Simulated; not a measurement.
# GaP: a line through an energy map, part 2 of 2

How does the energy of GaP (P6_3mc, No. 186; 4 atoms in the cell) vary with lattice constant c, at lattice constant a (and b) = 3.833 Å?

DFT PBEsol, scalar-relativistic, plane waves, PAW.

## 7. The run at (3.833 Å, 6.508 Å)

The input, input.yaml:

```yaml
crystal:
  lattice:
    - [3.8328272911, 0.0, 0.0]
    - [-1.9164136455, 3.3193258024, 0.0]
    - [0.0, 0.0, 6.5079]
  atoms:
    - { symbol: Ga, position: [0.6666666667, 0.3333333333, 0.5000601198] }
    - { symbol: Ga, position: [0.3333333333, 0.6666666667, 6.01198e-05] }
    - { symbol: P, position: [0.6666666667, 0.3333333333, 0.8739398802] }
    - { symbol: P, position: [0.3333333333, 0.6666666667, 0.3739398802] }
basis:
  ecutwfc: 420
kpoints:
  mp_grid: { grid: [9, 9, 4] }
hamiltonian:
  xc: pbesol
scf:
  occupations: { method: gaussian, width: 0.05 }
output:
  forces: true
  stress: true
  eigenvalues: true
```

Command:

```console
dft run input.yaml --threads 1 --pin off --max-ram 2048MiB --backend cpu --events-out ev --progress --plain --runs-dir out
```

The log of the run, cut to the lines that bear on the results:

```text
Warning: RAYON_NUM_THREADS=1 ignored (pool sized by the plan → 1); use --threads N
[...]
Pseudopotentials: kind: paw
Pseudopotential: Ga, paw, valence charge 13, recommended cutoff 420 eV (normal), Ga.paw
Pseudopotential: P, paw, valence charge 5, recommended cutoff 420 eV (normal), P.paw
Functional definition: PBEsol
[...]
Crystal: 4 atoms, lattice volume = 82.796 Å³
Basis set: ecut = 420 eV, 1629 PW (Γ), exchange–correlation on 54×54×90 points (8 copies of the dense FFT grid, shifted against one another)
Bands: 22, of which v1, the nominal top of the filled ones, is band 18 counted from 1 (17 counted from 0)
Symmetry: 12 space group operations
Space group: P63mc (ITA 186), of the structure as read, at distance tolerance 4.4e-5 Å
k-points: 36 of 324 (time reversal used)
[...]
SCF iter   1: F=—  HF=-8968.047596 eV  |F-HF|=—  |Δ(HF+E_count)|=         —  Δρ=4.43e-3  dr2=2.67e-2  ethr=1.77e-3  ⟨swp⟩=6.2  Hψ=3953  notcnv=0
[...]
SCF iter   7: F=-8968.036187 eV  HF=-8968.036187 eV  |F-HF|=1.47e-8  |Δ(HF+E_count)|=   7.16e-7  Δρ=2.98e-6  dr2=9.11e-9  ethr=2.78e-10  ⟨swp⟩=7.4  Hψ=3630  notcnv=0
[...]
SCF converged after 7 iterations
Free energy (F): -8968.036187 eV
[...]
E sigma→0 (E₀):  -8968.036187 eV
Fermi energy:    7.554491 eV
[...]
--- Forces (eV/Å), atoms counted from 1 ---
  atom   1  Ga     0.00000000    -0.00000000     0.17963989
  atom   2  Ga    -0.00000000     0.00000000     0.17963989
  atom   3  P      0.00000000    -0.00000000    -0.17963759
  atom   4  P     -0.00000000     0.00000000    -0.17963759
[...]
--- Stress (GPa, compression-positive) ---
       -0.564881       0.000000      -0.000000
       -0.000000      -0.564881       0.000000
       -0.000000       0.000000      -5.620621
  P = ⅓ Tr σ = -2.2501 GPa (-22.501 kbar)
--- Band table (eV; the first three rows and the last of 36) ---
[... band rows left out ...]
[...]
```

It took 2.9 s on 1 thread of Intel Xeon 6975P-C (Granite Rapids), shared host; peak memory 0.39 GiB.

Energy on the map's scale: 11 meV/atom.

## 8. The run at (3.833 Å, 6.697 Å)

Changes to input.yaml since step 7:

```diff
@@ -4,3 +4,3 @@
     - [-1.9164136455, 3.3193258024, 0.0]
-    - [0.0, 0.0, 6.5079]
+    - [0.0, 0.0, 6.6974]
   atoms:
@@ -22 +22,5 @@
   eigenvalues: true
+  write_density: true
+  write_potential: true
+  elf: true
+  volumetric_format: npy
```

Command:

```console
dft run input.yaml --threads 1 --pin off --max-ram 2048MiB --backend cpu --events-out ev --progress --plain --runs-dir out
```

The log of the run, cut to the lines that bear on the results:

```text
[...]
SCF converged after 7 iterations
Free energy (F): -8967.919021 eV
[...]
E sigma→0 (E₀):  -8967.919021 eV
Fermi energy:    7.038752 eV
[...]
--- Forces (eV/Å), atoms counted from 1 ---
  atom   1  Ga     0.00000000    -0.00000000     0.24246263
  atom   2  Ga    -0.00000000     0.00000000     0.24246263
  atom   3  P      0.00000000    -0.00000000    -0.24245998
  atom   4  P     -0.00000000     0.00000000    -0.24245998
[...]
--- Stress (GPa, compression-positive) ---
       -1.064138      -0.000000       0.000000
       -0.000000      -1.064138       0.000000
        0.000000       0.000000      -9.729323
  P = ⅓ Tr σ = -3.9525 GPa (-39.525 kbar)
--- Band table (eV; the first three rows and the last of 36) ---
  k-point 0: bands = ["-8.1737", "-8.1228", "-8.1228", "-8.1192", "-8.1124", "-8.1124", "-8.0428", "-8.0428", "-8.0304", "-8.0304", "-5.7976", "-4.1906", "0.0198", "5.5554", "5.5554", "6.1233", "6.5138", "6.5138", "7.5620", "8.1420", "10.1063", "10.3418"]
[...]
```

It took 4.5 s on 1 thread of Intel Xeon 6975P-C (Granite Rapids), shared host; peak memory 0.4 GiB.

Density in a lattice plane of the grid's cell (edges 3.83 and 6.70 Å, at 0.333 of the third edge), which holds Ga and P.

Ten even steps from ' ' (0.03 e/Å³) to '@' (42.54 e/Å³):
```
                            
                            
                            
                            
                            
                            
                            
                            
                ..--::      
                --@@##..    
                ..--::      
                            
                            
                            
                            
                            
                            
                            
                            
                            
```
Columns run along the first of these edges and rows up along the second, over one cell in 14 and 20 even steps from the bottom left corner. Atoms in the plane (fractional): Ga at (0.67, 0.50), P at (0.67, 0.87).

ELF in the same plane.

Values, 12 rows by 6 columns:
```
0.68 0.27 0.67 0.80 0.03 0.78
0.60 0.17 0.60 0.71 0.06 0.68
0.34 0.05 0.35 0.80 0.90 0.80
0.15 0.03 0.16 0.50 0.55 0.49
0.25 0.16 0.25 0.25 0.12 0.24
0.48 0.53 0.47 0.16 0.22 0.17
0.68 0.69 0.67 0.27 0.14 0.26
0.60 0.63 0.59 0.31 0.21 0.30
0.34 0.50 0.35 0.11 0.06 0.11
0.15 0.27 0.16 0.05 0.03 0.05
0.25 0.23 0.25 0.33 0.36 0.33
0.48 0.25 0.48 0.77 0.68 0.77
```
Columns run along the first of these edges and rows up along the second, over one cell in 6 and 12 even steps from the bottom left corner. Atoms in the plane (fractional): Ga at (0.67, 0.50), P at (0.67, 0.87).

Both are smooth fields of the valence electrons: close to the nuclei they are not physical.

The highest ELF values outside the cores: 0.91 on the P–Ga line, 0.8 Å from P; 0.91 in the shell around P, 0.7 Å from P.

That is 40 meV/atom from the zero.

## 9. Grid point (3.833 Å, 6.887 Å)

Changes to input.yaml since step 8:

```diff
@@ -4,3 +4,3 @@
     - [-1.9164136455, 3.3193258024, 0.0]
-    - [0.0, 0.0, 6.6974]
+    - [0.0, 0.0, 6.887]
   atoms:
@@ -22,5 +22 @@
   eigenvalues: true
-  write_density: true
-  write_potential: true
-  elf: true
-  volumetric_format: npy
```

Command:

```console
dft run input.yaml --threads 1 --pin off --max-ram 2048MiB --backend cpu --events-out ev --progress --plain --runs-dir out
```

The log of the run, cut to the lines that bear on the results:

```text
Warning: RAYON_NUM_THREADS=1 ignored (pool sized by the plan → 1); use --threads N
[...]
Pseudopotentials: kind: paw
Pseudopotential: Ga, paw, valence charge 13, recommended cutoff 420 eV (normal), Ga.paw
Pseudopotential: P, paw, valence charge 5, recommended cutoff 420 eV (normal), P.paw
Functional definition: PBEsol
[...]
Crystal: 4 atoms, lattice volume = 87.619 Å³
Basis set: ecut = 420 eV, 1703 PW (Γ), exchange–correlation on 54×54×96 points (8 copies of the dense FFT grid, shifted against one another)
Bands: 22, of which v1, the nominal top of the filled ones, is band 18 counted from 1 (17 counted from 0)
Symmetry: 12 space group operations
Space group: P63mc (ITA 186), of the structure as read, at distance tolerance 4.4e-5 Å
k-points: 36 of 324 (time reversal used)
[...]
SCF iter   1: F=—  HF=-8967.759325 eV  |F-HF|=—  |Δ(HF+E_count)|=         —  Δρ=4.12e-3  dr2=2.54e-2  ethr=1.77e-3  ⟨swp⟩=6.1  Hψ=3919  notcnv=0
[...]
SCF iter   7: F=-8967.749133 eV  HF=-8967.749133 eV  |F-HF|=1.47e-8  |Δ(HF+E_count)|=   7.32e-7  Δρ=2.80e-6  dr2=9.35e-9  ethr=2.78e-10  ⟨swp⟩=7.5  Hψ=3627  notcnv=0
[...]
SCF converged after 7 iterations
Free energy (F): -8967.749133 eV
[...]
E sigma→0 (E₀):  -8967.749133 eV
Fermi energy:    6.560448 eV
[...]
--- Forces (eV/Å), atoms counted from 1 ---
  atom   1  Ga     0.00000000    -0.00000000     0.21504377
  atom   2  Ga     0.00000000     0.00000000     0.21504377
  atom   3  P      0.00000000    -0.00000000    -0.21504000
  atom   4  P      0.00000000     0.00000000    -0.21504000
[...]
--- Stress (GPa, compression-positive) ---
       -1.501748       0.000000      -0.000000
        0.000000      -1.501748       0.000000
       -0.000000       0.000000     -12.666562
  P = ⅓ Tr σ = -5.2234 GPa (-52.234 kbar)
--- Band table (eV; the first three rows and the last of 36) ---
[... band rows left out ...]
[...]
```

Wall time 3.2 s (1 thread of Intel Xeon 6975P-C (Granite Rapids), shared host); peak memory 0.39 GiB.

That is 83 meV/atom from the zero.

## 10. Grid point (3.833 Å, 7.077 Å)

Changes to input.yaml since step 9:

```diff
@@ -4,3 +4,3 @@
     - [-1.9164136455, 3.3193258024, 0.0]
-    - [0.0, 0.0, 6.887]
+    - [0.0, 0.0, 7.0765]
   atoms:
```

Command:

```console
dft run input.yaml --threads 1 --pin off --max-ram 2048MiB --backend cpu --events-out ev --progress --plain --runs-dir out
```

The log of the run, cut to the lines that bear on the results:

```text
[...]
SCF converged after 7 iterations
Free energy (F): -8967.542327 eV
[...]
E sigma→0 (E₀):  -8967.542327 eV
Fermi energy:    6.129886 eV
[...]
--- Forces (eV/Å), atoms counted from 1 ---
  atom   1  Ga    -0.00000000    -0.00000000     0.11895077
  atom   2  Ga     0.00000000     0.00000000     0.11895077
  atom   3  P     -0.00000000    -0.00000000    -0.11894635
  atom   4  P      0.00000000     0.00000000    -0.11894635
[...]
--- Stress (GPa, compression-positive) ---
       -1.885486       0.000000      -0.000000
        0.000000      -1.885486       0.000000
       -0.000000       0.000000     -14.688392
  P = ⅓ Tr σ = -6.1531 GPa (-61.531 kbar)
--- Band table (eV; the first three rows and the last of 36) ---
  k-point 0: bands = ["-8.7470", "-8.7139", "-8.7127", "-8.7127", "-8.7048", "-8.7048", "-8.6419", "-8.6419", "-8.6355", "-8.6355", "-6.0837", "-4.8585", "-0.2576", "5.2128", "5.2128", "5.2201", "5.9338", "5.9338", "6.3216", "7.8126", "9.3536", "9.9662"]
[...]
```

Run time: 3.5 s. Hardware: 1 thread of Intel Xeon 6975P-C (Granite Rapids), shared host; peak memory 0.36 GiB.

That is 135 meV/atom from the zero.

## 11. The line in numbers

This closing draws on all 2 parts.

| lattice constant c (Å) | step | energy (meV/atom) | slope (meV/atom per Å) | pressure (GPa) | band gap on the k-mesh (eV) | largest force on an atom (eV/Å) |
| --- | --- | --- | --- | --- | --- | --- |
| 5.560 | 3 | 294 | −944 | 18.1 | 0.30 | 2.74 |
| 5.750 | – | 149 | −607 | 11.7 | 0.59 | 1.64 |
| 5.939 | 4 | 60 | −347 | 6.8 | 0.85 | 0.86 |
| 6.129 | 6 | 13 | −149 | 2.9 | 1.08 | 0.33 |
| 6.318 | – | 0 | 0 | 0.0 | 1.29 | 0.00 |
| 6.508 | 7 | 11 | 112 | −2.2 | 1.43 | 0.18 |
| 6.697 | 8 | 40 | 193 | −4.0 | 1.05 | 0.24 |
| 6.887 | 9 | 83 | 251 | −5.2 | 0.69 | 0.21 |
| 7.077 | 10 | 135 | 292 | −6.2 | 0.39 | 0.12 |

Energies count from the relaxed crystal. Rows without a step come from runs not printed here or follow by symmetry. Slopes come from the forces (and the stress, where the cell changes), not from differences of energies.

| run | outcome |
| --- | --- |
| step 5, run with preconditioner kerker (against step 4) | 0.0 meV/atom |

What this shows: Along the line the energy is lowest at 6.318 Å, 0 meV/atom from the zero. A fit to energies and slopes at the lowest point and its two neighbours puts the minimum at 6.3183 Å, with a curvature of about 680 meV/atom per Å². The well is lopsided: two grid steps out, the energy rises by 60 meV/atom towards smaller values and 40 meV/atom towards larger ones. The highest point computed, at 5.560 Å, lies 294 meV/atom above the lowest. This is one cut through a surface in two coordinates; it holds the lowest point sampled, which need not be a minimum. With the other coordinates free, the energies away from the reference would be the same or lower. 

The gaps are Kohn-Sham values of a semilocal functional, not quasiparticle or optical gaps. Such gaps usually fall short of the measured ones.
